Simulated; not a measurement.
This script for a convergence test of the k-point mesh of SrCd₂Sb₂, space group P-3m1 with the DFT code, driven from Python holds a mistake.

`kconv_srcd2sb2.py`:
```python
"""Convergence of SrCd2Sb2 with the k-point mesh."""

import dft as az
import pandas as pd


def main() -> None:
    lattice = az.Lattice.of(
        (4.709, 0.0, 0.0),
        (-2.3545, 4.078114, 0.0),
        (0.0, 0.0, 7.822),
    )
    sites = [
        ("Sr", (0.0, 0.0, 0.0)),
        ("Cd", (1 / 3, 2 / 3, 0.6308)),
        ("Cd", (2 / 3, 1 / 3, 0.3692)),
        ("Sb", (1 / 3, 2 / 3, 0.2508)),
        ("Sb", (2 / 3, 1 / 3, 0.7492)),
    ]
    system = az.Crystal(lattice=lattice)
    for symbol, position in sites:
        system = system.atom(symbol, position)

    calculation = system.calculation()
    calculation = calculation.occupations(az.OccupationsMethod.FIXED).basis(420)
    calculation = calculation.functional("pbesol")
    calculation = calculation.forces()
    calculation = calculation.stress()

    rows = []
    for value in [0.8, 0.6, 0.5, 0.4, 0.33]:
        report = calculation.kpoints(spacing=value).run(threads=1, pin="off").report
        rows.append((value, report["free_energy_ev"] / len(report["lattice"]["sites"]), report["n_iterations"], sum(report["stress_gpa"][i][i] for i in range(3)) / 3, max(abs(f) for row in report["forces_ev_ang"] for f in row), report["n_kpoints"]))

    table = pd.DataFrame(rows, columns=["spacing (1/A)", "F/atom (eV)", "iterations", "P (GPa)", "max component (eV/A)", "k-points"])
    print(table.round(5).to_string(index=False))

    # the last row is the reference
    for row in rows[:-1]:
        shift = 1000 * (row[1] - rows[-1][1])
        print(f"{row[0]}: {shift:+.2f} meV/atom" + ("  (within 2 meV)" if abs(shift) < 2 else ""))


if __name__ == "__main__":
    main()
```

```console
$ python kconv_srcd2sb2.py
RunWarning: iter 2: σ=0 fill of 40 bands saw a band overlap (occupied 9.7801 eV > unoccupied 9.7169 eV) — on an unconverged iterate often a transient of an unconverged empty band; one that stands at [...]
RunWarning: the bands overlap at the fill by count (40 filled at each k-point of a channel): the highest filled level, 9.826767 eV at k-index 0, stands 0.1002 eV over the lowest empty one, 9.726611 [...]
 spacing (1/A)  F/atom (eV)  iterations  P (GPa)  max component (eV/A)  k-points
          0.80  -6535.45529           8  0.93228               0.62745         4
          0.60  -6535.73186           7 -0.34901               0.27007         6
          0.50  -6535.78502           8 -0.51359               0.09660         8
          0.40  -6535.78441           8 -0.54112               0.08481         9
          0.33  -6535.79908           8 -0.57464               0.02919        12
0.8: +343.79 meV/atom
0.6: +67.22 meV/atom
0.5: +14.06 meV/atom
0.4: +14.66 meV/atom
```
(Warnings from the package without file and line, shortened, repeats left out.)

No error stopped it. What is wrong with the input all the same?

The change:

```diff
--- before
+++ after
@@ -24,3 +24,3 @@
     calculation = system.calculation()
-    calculation = calculation.occupations(az.OccupationsMethod.FIXED).basis(420)
+    calculation = calculation.occupations("fermi_dirac", width=0.05).basis(420)
     calculation = calculation.functional("pbesol")
```

After the fix:

```console
$ python kconv_srcd2sb2.py
 spacing (1/A)  F/atom (eV)  iterations  P (GPa)  max component (eV/A)  k-points
          0.80  -6535.46296           7  1.30417               0.49475         4
          0.60  -6535.73408           7 -0.20673               0.21650         6
          0.50  -6535.78607           7 -0.43970               0.06910         8
          0.40  -6535.78558           7 -0.45868               0.05640         9
          0.33  -6535.79978           9 -0.52317               0.01148        12
0.8: +336.82 meV/atom
0.6: +65.71 meV/atom
0.5: +13.71 meV/atom
0.4: +14.20 meV/atom
```

Caveats:
- The gap on the mesh is very small: such values hang on mesh and functional, which can close or open them.
- Pressure is positive in compression.
- The starting cell is as deposited in a crystallographic database; the results hold for this polymorph, which needn't be the stable one.
- Shifts are counted from the finest mesh, which is itself no proven limit.
- Hardware and time: 9.1 s on 1 thread of Intel(R) Xeon(R) 6975P-C (Granite Rapids), on a shared host, peak memory 0.57 GiB.
